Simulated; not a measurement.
# Al2O3: a line through an energy map

Aim: follow the energy of Al2O3 (R3m, No. 160; 5 atoms in the cell) along one coordinate, shift of Al1 along [0 0 1], with the other held at shift of Al1 along [1 2 0] = 0.19 Å.

Method: DFT PBEsol, scalar-relativistic, plane waves, PAW.

18 further runs of the same task are left out: 18 set aside as unsound or not needed. Runs told in other sessions of the task aren't counted.

**1. The starting structure**

Symmetry: R3m, No. 160, trigonal system. Conventional cell: a = 3.016 Å, b = 3.016 Å, c = 17.320 Å, α = 90.00°, β = 90.00°, γ = 120.00°. Around Al (site symmetry 3m) lie 6 O at 1.97 to 1.99 Å. Al (site symmetry 3m) has 5 O at 1.74 to 1.96 Å in its first shell of neighbours. O (site symmetry 3m) is surrounded by 3 Al at 1.74 Å. Around O (site symmetry 3m) lie 4 Al at 1.93 to 1.99 Å. O (site symmetry 3m) has 4 Al at 1.96 to 1.97 Å in its first shell of neighbours.

As a file:

```cif
data_structure
_symmetry_space_group_name_H-M 'P 1'
_symmetry_Int_Tables_number 1
_cell_length_a 6.0301
_cell_length_b 6.0301
_cell_length_c 6.0301
_cell_angle_alpha 28.962
_cell_angle_beta 28.962
_cell_angle_gamma 28.962
_cell_volume 45.47
loop_
_atom_site_label
_atom_site_type_symbol
_atom_site_fract_x
_atom_site_fract_y
_atom_site_fract_z
_atom_site_occupancy
Al1 Al 0.80706 0.80706 0.80706 1
Al2 Al 0.30671 0.30671 0.30671 1
O1 O 0.97180 0.97180 0.97180 1
O2 O 0.41789 0.41789 0.41789 1
O3 O 0.19354 0.19354 0.19354 1
```

It goes back to an entry of the Materials Project, which need not be the stable form.

This cell was relaxed beforehand with the same method: volume 9.09 Å³/atom, gap on the mesh 4.07 eV.

**2. What is varied**

Atoms count from 1 in the order of the input.

One atom moved over a plane, all else fixed.

The axes are (1) shift of Al1 along [1 2 0]: 7 values from −0.57 Å; (2) shift of Al1 along [0 0 1]: 7 values from −0.57 Å.

Nothing else is relaxed (all other atoms fixed). Energies count from the relaxed crystal. Points are written as (first, second).

**3. Point (0.19 Å, −0.57 Å)**

input.yaml reads:

```yaml
crystal:
  lattice:
    - [1.507852395, 0.8705589861, 5.7732355065]
    - [-1.507852395, 0.8705589861, 5.7732355065]
    - [0.0, -1.7411179723, 5.7732355065]
  atoms:
    - { symbol: Al, position: [0.9127212095, 0.8035959216, 0.8035959216] }
    - { symbol: Al, position: [0.3067075237, 0.3067075237, 0.3067075237] }
    - { symbol: O, position: [0.9717980845, 0.9717980845, 0.9717980845] }
    - { symbol: O, position: [0.4178903625, 0.4178903625, 0.4178903625] }
    - { symbol: O, position: [0.1935424801, 0.1935424801, 0.1935424801] }
basis:
  ecutwfc: 420
kpoints:
  mp_grid: { grid: [9, 9, 9] }
hamiltonian:
  xc: pbesol
  pseudopotentials: { kind: paw, paw: { folder: soft_1 } }
scf:
  occupations: { method: gaussian, width: 0.05 }
output:
  forces: true
  stress: true
  eigenvalues: true
```

On the command line:

```bash
$ dft run input.yaml --threads 2 --pin off --max-ram 4096MiB --backend cpu --events-out ev --progress --plain --runs-dir out
```

The log of the run, cut to the lines that bear on the results:

```text
Warning: <dir> the record states the generating functional pbe (its physics header spells it `PBE`), which answers neither for hamiltonian.xc's functional nor for the pbesol family's — results may be inconsistent (PPs are generated against a specific XC)
[...]
Warning: RAYON_NUM_THREADS=2 ignored (pool sized by the plan → 2); use --threads N
[...]
Pseudopotentials: kind: paw
Pseudopotential: Al, paw, valence charge 3, recommended cutoff 420 eV (normal), <dir>
Pseudopotential: O, paw, valence charge 6, recommended cutoff 420 eV (normal), <dir>
Functional definition: PBEsol
[...]
Crystal: 5 atoms, lattice volume = 45.470 Å³
Basis set: ecut = 420 eV, 877 PW (Γ), FFT grids on a1−a3, a2−a3, a3, exchange–correlation on 48×48×90 points (8 copies of the dense FFT grid, shifted against one another)
Bands: 17, of which v1, the nominal top of the filled ones, is band 12 counted from 1 (11 counted from 0)
Symmetry: 2 space group operations
Space group: Cm (ITA 8), of the structure as read, at distance tolerance 3.6e-5 Å
k-points: 205 of 729 (time reversal used)
[...]
SCF iter   1: F=—  HF=-2738.155802 eV  |F-HF|=—  |Δ(HF+E_count)|=         —  Δρ=1.29e-1  dr2=7.93e0  ethr=3.10e-3  ⟨swp⟩=6.4  Hψ=20437  notcnv=0
[...]
SCF iter   7: F=-2735.811459 eV  HF=-2735.811459 eV  |F-HF|=9.40e-9  |Δ(HF+E_count)|=   2.91e-7  Δρ=1.27e-5  dr2=3.96e-8  ethr=4.17e-10  ⟨swp⟩=6.5  Hψ=17715  notcnv=0
[...]
SCF converged after 7 iterations
Free energy (F): -2735.811459 eV
[...]
E sigma→0 (E₀):  -2735.811459 eV
Fermi energy:    10.315952 eV
[...]
--- Forces (eV/Å), atoms counted from 1 ---
  atom   1  Al    -2.14029380    -1.23569920    -8.69449717
  atom   2  Al     0.02527607     0.01459314     5.81571058
  atom   3  O      0.12244409     0.07069313    -2.71133838
  atom   4  O     -0.16500012    -0.09526286     1.42025227
  atom   5  O      2.15754619     1.24565988     4.16987137
[...]
--- Stress (GPa, compression-positive) ---
       28.086243     -10.064721       5.613520
      -10.064721      39.707981       3.240967
        5.613521       3.240968     -24.888398
  P = ⅓ Tr σ = 14.3019 GPa (143.019 kbar)
--- Band table (eV; the first three rows and the last of 205) ---
  k-point 0: bands = ["-13.8402", "-12.1087", "-6.6789", "1.1091", "1.9218", "2.4252", "2.8026", "3.0382", "3.2323", "7.8296", "9.7667", "9.9503", "10.6787", "14.1280", "16.8324", "18.3056"]
[...]
```

Run time: 15 s. Hardware: 2 threads of Arm Neoverse N1, shared host; peak memory 0.43 GiB.

Energy on the map's scale: 3.09 eV.

**4. The run at (0.19 Å, −0.38 Å)**

input.yaml: that of step 3 with these lines changed.

```diff
@@ -6,3 +6,3 @@
   atoms:
-    - { symbol: Al, position: [0.9127212095, 0.8035959216, 0.8035959216] }
+    - { symbol: Al, position: [0.9017510467, 0.7926257588, 0.7926257588] }
     - { symbol: Al, position: [0.3067075237, 0.3067075237, 0.3067075237] }
```

On the command line:

```bash
$ dft run input.yaml --threads 2 --pin off --max-ram 4096MiB --backend cpu --events-out ev --progress --plain --runs-dir out
```

The log of the run, cut to the lines that bear on the results:

```text
[...]
SCF converged after 7 iterations
Free energy (F): -2737.329022 eV
[...]
E sigma→0 (E₀):  -2737.329022 eV
Fermi energy:    10.055524 eV
[...]
--- Forces (eV/Å), atoms counted from 1 ---
  atom   1  Al    -1.56272915    -0.90224210    -7.03734242
  atom   2  Al     0.01400151     0.00808378     3.93541601
  atom   3  O      0.06247576     0.03607040    -1.81993583
  atom   4  O     -0.04917435    -0.02839082     1.55851645
  atom   5  O      1.53542658     0.88647895     3.36332670
[...]
--- Stress (GPa, compression-positive) ---
       15.088387      -6.648944       4.510747
       -6.648944      22.765926       2.604281
        4.510746       2.604280     -13.392360
  P = ⅓ Tr σ = 8.1540 GPa (81.540 kbar)
--- Band table (eV; the first three rows and the last of 205) ---
  k-point 0: bands = ["-13.0893", "-11.4927", "-7.5965", "1.6742", "2.8111", "3.0728", "3.2587", "3.4432", "4.0128", "7.6219", "8.6761", "8.9311", "11.1796", "14.3161", "16.2999", "18.9603"]
[...]
```

Run time: 13 s. Hardware: 2 threads of Arm Neoverse N1, shared host; peak memory 0.43 GiB.

On the map this point reads 1.58 eV.

**5. Grid point (0.19 Å, −0.19 Å)**

input.yaml: that of step 4 with these lines changed.

```diff
@@ -6,3 +6,3 @@
   atoms:
-    - { symbol: Al, position: [0.9017510467, 0.7926257588, 0.7926257588] }
+    - { symbol: Al, position: [0.8907808839, 0.781655596, 0.781655596] }
     - { symbol: Al, position: [0.3067075237, 0.3067075237, 0.3067075237] }
```

On the command line:

```bash
$ dft run input.yaml --threads 2 --pin off --max-ram 4096MiB --backend cpu --events-out ev --progress --plain --runs-dir out
```

The log of the run, cut to the lines that bear on the results:

```text
Warning: <dir> the record states the generating functional pbe (its physics header spells it `PBE`), which answers neither for hamiltonian.xc's functional nor for the pbesol family's — results may be inconsistent (PPs are generated against a specific XC)
[...]
Warning: RAYON_NUM_THREADS=2 ignored (pool sized by the plan → 2); use --threads N
[...]
[... 4 set-up lines as earlier in the session ...]
[...]
Crystal: 5 atoms, lattice volume = 45.470 Å³
Basis set: ecut = 420 eV, 877 PW (Γ), FFT grids on a1−a3, a2−a3, a3, exchange–correlation on 48×48×90 points (8 copies of the dense FFT grid, shifted against one another)
Bands: 17, of which v1, the nominal top of the filled ones, is band 12 counted from 1 (11 counted from 0)
[... 2 set-up lines as earlier in the session ...]
[...]
SCF iter   7: F=-2738.394987 eV  HF=-2738.394987 eV  |F-HF|=8.64e-10  |Δ(HF+E_count)|=   2.21e-7  Δρ=9.99e-6  dr2=1.86e-8  ethr=4.17e-10  ⟨swp⟩=3.1  Hψ=14350  notcnv=0
[...]
SCF converged after 7 iterations
Free energy (F): -2738.394987 eV
[...]
E sigma→0 (E₀):  -2738.394987 eV
Fermi energy:    9.641885 eV
[...]
--- Forces (eV/Å), atoms counted from 1 ---
  atom   1  Al    -1.20025622    -0.69296825    -3.96668640
  atom   2  Al     0.01306943     0.00754564     1.98934934
  atom   3  O      0.02467543     0.01424636    -0.87694436
  atom   4  O      0.25191839     0.14544515     0.94504454
  atom   5  O      0.91059605     0.52573288     1.90922187
[...]
--- Stress (GPa, compression-positive) ---
        5.859045      -2.962082       2.124403
       -2.962082       9.279362       1.226525
        2.124394       1.226520      -3.307473
  P = ⅓ Tr σ = 3.9436 GPa (39.436 kbar)
--- Band table (eV; the first three rows and the last of 205) ---
  k-point 0: bands = ["-12.4376", "-10.8659", "-8.6057", "2.2185", "3.1944", "3.4781", "3.5221", "4.3614", "5.0294", "7.3381", "7.5947", "7.7432", "11.5405", "14.6071", "15.6901", "19.5261"]
[...]
```

Run time: 13 s. Hardware: 2 threads of Arm Neoverse N1, shared host; peak memory 0.43 GiB.

That is 0.51 eV from the zero.

**6. Point (0.19 Å, 0.19 Å)**

input.yaml: that of step 5 with these lines changed.

```diff
@@ -6,3 +6,3 @@
   atoms:
-    - { symbol: Al, position: [0.8907808839, 0.781655596, 0.781655596] }
+    - { symbol: Al, position: [0.8688405583, 0.7597152704, 0.7597152704] }
     - { symbol: Al, position: [0.3067075237, 0.3067075237, 0.3067075237] }
```

On the command line:

```bash
$ dft run input.yaml --threads 2 --pin off --max-ram 4096MiB --backend cpu --events-out ev --progress --plain --runs-dir out
```

The log of the run, cut to the lines that bear on the results:

```text
[...]
SCF converged after 7 iterations
Free energy (F): -2738.336943 eV
[...]
E sigma→0 (E₀):  -2738.336943 eV
Fermi energy:    9.519607 eV
[...]
--- Forces (eV/Å), atoms counted from 1 ---
  atom   1  Al    -1.90021567    -1.09709003     4.42582054
  atom   2  Al     0.02897774     0.01673031    -1.98863120
  atom   3  O     -0.01537155    -0.00887477     0.78533102
  atom   4  O      1.80486200     1.04203756    -2.05279487
  atom   5  O      0.08176717     0.04720830    -1.16969134
[...]
--- Stress (GPa, compression-positive) ---
        8.021569       4.726337      -4.451716
        4.726337       2.564065      -2.570199
       -4.451723      -2.570204       1.376216
  P = ⅓ Tr σ = 3.9873 GPa (39.873 kbar)
--- Band table (eV; the first three rows and the last of 205) ---
  k-point 0: bands = ["-12.3455", "-10.8342", "-8.6854", "2.1729", "3.2840", "3.6512", "3.6669", "4.4710", "4.9881", "7.2037", "7.5308", "7.7013", "11.3380", "14.8098", "15.5912", "19.8837"]
[...]
```

Run time: 13 s. Hardware: 2 threads of Arm Neoverse N1, shared host; peak memory 0.43 GiB.

On the map this point reads 0.57 eV.

**7. The run at (0.19 Å, 0.38 Å)**

input.yaml: that of step 6 with these lines changed.

```diff
@@ -6,3 +6,3 @@
   atoms:
-    - { symbol: Al, position: [0.8688405583, 0.7597152704, 0.7597152704] }
+    - { symbol: Al, position: [0.8578703956, 0.7487451077, 0.7487451077] }
     - { symbol: Al, position: [0.3067075237, 0.3067075237, 0.3067075237] }
@@ -24 +24,5 @@
   eigenvalues: true
+  write_density: true
+  write_potential: true
+  elf: true
+  volumetric_format: npy
```

On the command line:

```bash
$ dft run input.yaml --threads 2 --pin off --max-ram 4096MiB --backend cpu --events-out ev --progress --plain --runs-dir out
```

The log of the run:

```text
Warning: <dir> the record states the generating functional pbe (its physics header spells it `PBE`), which answers neither for hamiltonian.xc's functional nor for the pbesol family's — results may be inconsistent (PPs are generated against a specific XC)
Warning: <dir> the record states the generating functional pbe (its physics header spells it `PBE`), which answers neither for hamiltonian.xc's functional nor for the pbesol family's — results may be inconsistent (PPs are generated against a specific XC)
Warning: RAYON_NUM_THREADS=2 ignored (pool sized by the plan → 2); use --threads N
basis.fft_grid_basis auto: the FFT boxes are laid along the combinations [[1, -1, 0], [0, 1, 0], [0, -1, 1]] of the cell's own vectors, 3.016, 6.030 and 3.016 Å long. The dense box has 24×45×24 points. Along the cell's own vectors, as sized, it would have 45×45×45, 3.52 times as many. Of the 2 symmetry operations that the crystal satisfies within crystal.symmetry.tolerance (time reversal apart; of a slab, those that keep its plane) the dense box along the cell's own vectors carries 2, and the one as laid loses 1 of those. basis.fft_grid_basis: typed keeps the cell's own vectors: state it where this run's energies or levels are differenced outside the engine with another run's, or held beside a run that keeps those vectors. Those combinations have planes normal to reciprocal vector 3, as the cell's own vectors have. Each planar average written beside output.write_density, output.write_potential has a row for each plane of the box: 24. The volumetric files lie along those combinations, not along the cell's own vectors: a cube or XSF file states them, and fields.json those of NumPy files.
Engine: dft, aarch64-unknown-linux-gnu
[... 4 set-up lines as earlier in the session ...]
  exchange = pbesol_x
  correlation = pbesol_c
Crystal: 5 atoms, lattice volume = 45.470 Å³
Basis set: ecut = 420 eV, 877 PW (Γ), FFT grids on a1−a2, a2, −a2+a3, exchange–correlation on 48×90×48 points (8 copies of the dense FFT grid, shifted against one another)
Bands: 17, of which v1, the nominal top of the filled ones, is band 12 counted from 1 (11 counted from 0)
[... 2 set-up lines as earlier in the session ...]
k-points: 205 of 729 (time reversal used)
Non-local potential: Al, projectors of the file, l = 0: 2, l = 1: 2, l = 2: 1
Non-local potential: O, projectors of the file, l = 0: 2, l = 1: 2, l = 2: 1
PAW form: soft (Blöchl's): semilocal exchange-correlation on the pseudo side does not see the compensation charge
PAW frozen core: Al, regenerated for the run's functional, and the local potential with it (the file was generated under x = pbe(κ = 0.804, μ = 0.2195149727645171), c = pbe(β = 0.06672455060314922))
PAW frozen core: O, regenerated for the run's functional, and the local potential with it (the file was generated under x = pbe(κ = 0.804, μ = 0.2195149727645171), c = pbe(β = 0.06672455060314922))
PAW one-centre angular grid: Al, 110 points (default); XC on 64 Gauss nodes
PAW one-centre angular grid: O, 110 points (default); XC on 64 Gauss nodes
Initial density: superposition of atomic densities (chi_scale 0.1, normalization cell, long waves kept (reshape's long-wave potential 0.13 eV rms))
Initial wavefunctions: pseudopotential atomic-orbital guess
Functional: x = pbesol(κ = 0.804, μ = 0.12345679012345678), c = pbesol(β = 0.046)
SCF iter   1: F=—  HF=-2739.337869 eV  |F-HF|=—  |Δ(HF+E_count)|=         —  Δρ=1.27e-1  dr2=7.49e0  ethr=3.10e-3  ⟨swp⟩=6.3  Hψ=19908  notcnv=0
preconditioner: auto → none  [insulator: Δε(μ)=3.746 eV  Ē_g=17.176 eV  σ=0.050 eV  W_gap=1.00  n_scr=10 (ndim 8)  ℏωp=27.0 eV  f_vac=0.000  D(μ)=0.00/eV (n_scr^D=0)  ε∞_Penn≈3.5]
SCF iter   2: F=—  HF=-2737.223853 eV  |F-HF|=—  |Δ(HF+E_count)|=    2.11e0  Δρ=3.40e-2  dr2=3.70e-1  ethr=3.10e-3  ⟨swp⟩=2.9  Hψ=8806  notcnv=0  defer=205
SCF iter   3: F=—  HF=-2737.138471 eV  |F-HF|=—  |Δ(HF+E_count)|=   8.54e-2  Δρ=1.25e-2  dr2=4.28e-2  ethr=1.54e-3  ⟨swp⟩=2.0  Hψ=4242  notcnv=0  defer=205
SCF iter   4: F=—  HF=-2737.132926 eV  |F-HF|=—  |Δ(HF+E_count)|=   5.55e-3  Δρ=1.90e-3  dr2=1.30e-3  ethr=1.78e-4  ⟨swp⟩=3.0  Hψ=6338  notcnv=0  defer=205
SCF iter   5: F=—  HF=-2737.132543 eV  |F-HF|=—  |Δ(HF+E_count)|=   3.82e-4  Δρ=4.05e-4  dr2=3.38e-5  ethr=5.41e-6  ⟨swp⟩=2.0  Hψ=5293  notcnv=0  defer=205
SCF iter   6: F=—  HF=-2737.132568 eV  |F-HF|=—  |Δ(HF+E_count)|=   2.44e-5  Δρ=5.27e-5  dr2=6.35e-7  ethr=1.41e-7  ⟨swp⟩=2.6  Hψ=5910  notcnv=0  defer=205
SCF iter   7: F=-2737.132568 eV  HF=-2737.132568 eV  |F-HF|=3.89e-9  |Δ(HF+E_count)|=   1.28e-7  Δρ=9.33e-6  dr2=1.18e-8  ethr=4.17e-10  ⟨swp⟩=13.9  Hψ=28021  notcnv=0
SCF 1 converged in 7 iterations: F = -2737.132568 eV  dr2 = 1.18e-8
SCF converged after 7 iterations
Free energy (F): -2737.132568 eV
Harris-Foulkes:  -2737.132568 eV  (|F-HF|=3.89e-9)
Internal energy: -2737.132568 eV  (E = F + TS)
E sigma→0 (E₀):  -2737.132568 eV
Fermi energy:    9.795406 eV
--- Per-component energies (eV) ---
  E_band       = 11.769648
  E_kinetic    = 567.074010
  E_local      = -1031.866802  (includes V_loc(G=0)·N_el)
  E_nonlocal   = 177.977772
  E_hartree    = 387.590258
  E_xc         = -291.681700
  E_vxc        = -337.202078  (∫ρ·V_xc dr)
  E_paw        = -1386.494379  (= ΣΔE_a)
  E_vpaw       = -139.395552  (= ΣTr[D̂ρ^β])
  E_aug_tail   = 0.002384  (compensation charges beyond the density's cutoff)
  E_ewald      = -1159.878252
  E_core_change = 0.144142  (= ΣΔE_core)
  E_smearing   = -0.000000  (= −TS)
  E_closure    = 0.000000  (closes the sum)
  Σ components = -2737.132568   (vs F -2737.132568, Δ=0.00e0)
--- Forces (eV/Å), atoms counted from 1 ---
  atom   1  Al    -3.03698576    -1.75340455     8.06700927
  atom   2  Al     0.05080477     0.02933215    -3.94123728
  atom   3  O     -0.04005059    -0.02312322     1.47340557
  atom   4  O      3.12706620     1.80541251    -3.60995111
  atom   5  O     -0.10083376    -0.05821640    -1.98921754
  max |Σ_I F_I| component: 8.92e-6 eV/Å
--- Stress (GPa, compression-positive) ---
       20.157623       9.154685      -6.905697
        9.154685       9.586702      -3.987006
       -6.905696      -3.987005      -4.549867
  P = ⅓ Tr σ = 8.3982 GPa (83.982 kbar)
--- Band table (eV; the first three rows and the last of 205) ---
  k-point 0: bands = ["-13.0018", "-11.3621", "-7.7088", "1.6209", "2.9526", "3.3216", "3.4825", "3.6351", "3.9175", "7.7063", "8.4573", "8.7983", "10.7892", "14.5808", "16.1867", "19.2442", "19.4156"]
  k-point 1: bands = ["-12.8840", "-11.3046", "-7.6402", "1.4969", "2.4016", "3.0162", "3.4594", "3.6448", "4.1538", "7.5401", "8.0425", "8.6917", "11.4426", "14.9225", "16.3751", "18.2269", "19.4369"]
  k-point 2: bands = ["-12.5616", "-11.1618", "-7.4683", "1.0222", "1.4657", "2.7288", "3.1057", "3.5615", "4.4920", "6.9710", "7.5129", "8.5338", "12.4522", "15.4161", "16.5193", "17.4937", "19.1480"]
  k-point 204: bands = ["-11.7888", "-10.9451", "-7.1902", "-0.6502", "0.7104", "2.5059", "2.8222", "3.5724", "4.2076", "6.2196", "7.2727", "8.0470", "12.9676", "14.7831", "17.1347", "17.8918", "19.7995"]
```

Wall time 20 s (2 threads of Arm Neoverse N1, shared host); peak memory 0.43 GiB.

Axes a, b and c in the maps are those of this run's conventional cell (a, b, c = 5.223, 3.016, 6.030 Å).

Density in a lattice plane of the grid's cell (edges 5.22 and 6.03 Å, at 0.000 of the third edge), which holds Al and O.

Ten even steps from ' ' (0.04 e/Å³) to '@' (8.28 e/Å³):
```
..                                      
                                        
                      ..::::..          
                    ::++**++::          
                  ..==@@@@**::          
                  ::==##**--..          
                  ..::::::..            
                                        
                                ....    
                              ..----::..
                            ::++%%##==..
                            --##@@##--  
                            ::====--..  
                            ......      
                                        
......                                  
==++==..                              ::
@@@@++::                            ..==
%%##--..                            ::++
--::..                              ..::
```
Columns run along the first of these edges and rows up along the second, over one cell in 20 and 20 even steps from the bottom left corner. Atoms in the plane (fractional): Al at (0.25, 0.64), Al at (0.69, 0.08), O at (0.03, 0.08), O at (0.58, 0.75), O at (0.81, 0.42).

ELF in the same plane.

Values, 12 rows by 10 columns:
```
0.55 0.25 0.07 0.05 0.09 0.29 0.69 0.58 0.13 0.41
0.04 0.05 0.09 0.09 0.41 0.77 0.80 0.78 0.24 0.05
0.04 0.10 0.07 0.05 0.77 0.77 0.29 0.78 0.30 0.03
0.09 0.08 0.02 0.04 0.71 0.83 0.78 0.56 0.12 0.10
0.38 0.17 0.01 0.02 0.24 0.48 0.32 0.14 0.49 0.53
0.73 0.29 0.12 0.13 0.06 0.03 0.10 0.69 0.76 0.80
0.61 0.10 0.09 0.07 0.04 0.02 0.45 0.79 0.33 0.80
0.12 0.03 0.03 0.03 0.02 0.04 0.52 0.82 0.81 0.72
0.29 0.53 0.22 0.04 0.02 0.04 0.27 0.73 0.70 0.13
0.82 0.82 0.67 0.13 0.03 0.06 0.06 0.07 0.08 0.61
0.36 0.67 0.68 0.12 0.06 0.08 0.01 0.10 0.25 0.84
0.79 0.79 0.40 0.06 0.07 0.09 0.03 0.02 0.34 0.81
```
Columns run along the first of these edges and rows up along the second, over one cell in 10 and 12 even steps from the bottom left corner. Atoms in the plane (fractional): Al at (0.25, 0.64), Al at (0.69, 0.08), O at (0.03, 0.08), O at (0.58, 0.75), O at (0.81, 0.42).

Both are smooth fields of the valence electrons: close to the nuclei they are not physical.

Maxima of ELF outside the ion cores: 0.87 on the O–Al line, 0.6 Å from O; 0.85 in the shell around O, 0.6 Å from O.

On the map this point reads 1.77 eV.

(Continued in part 2 of 2.)
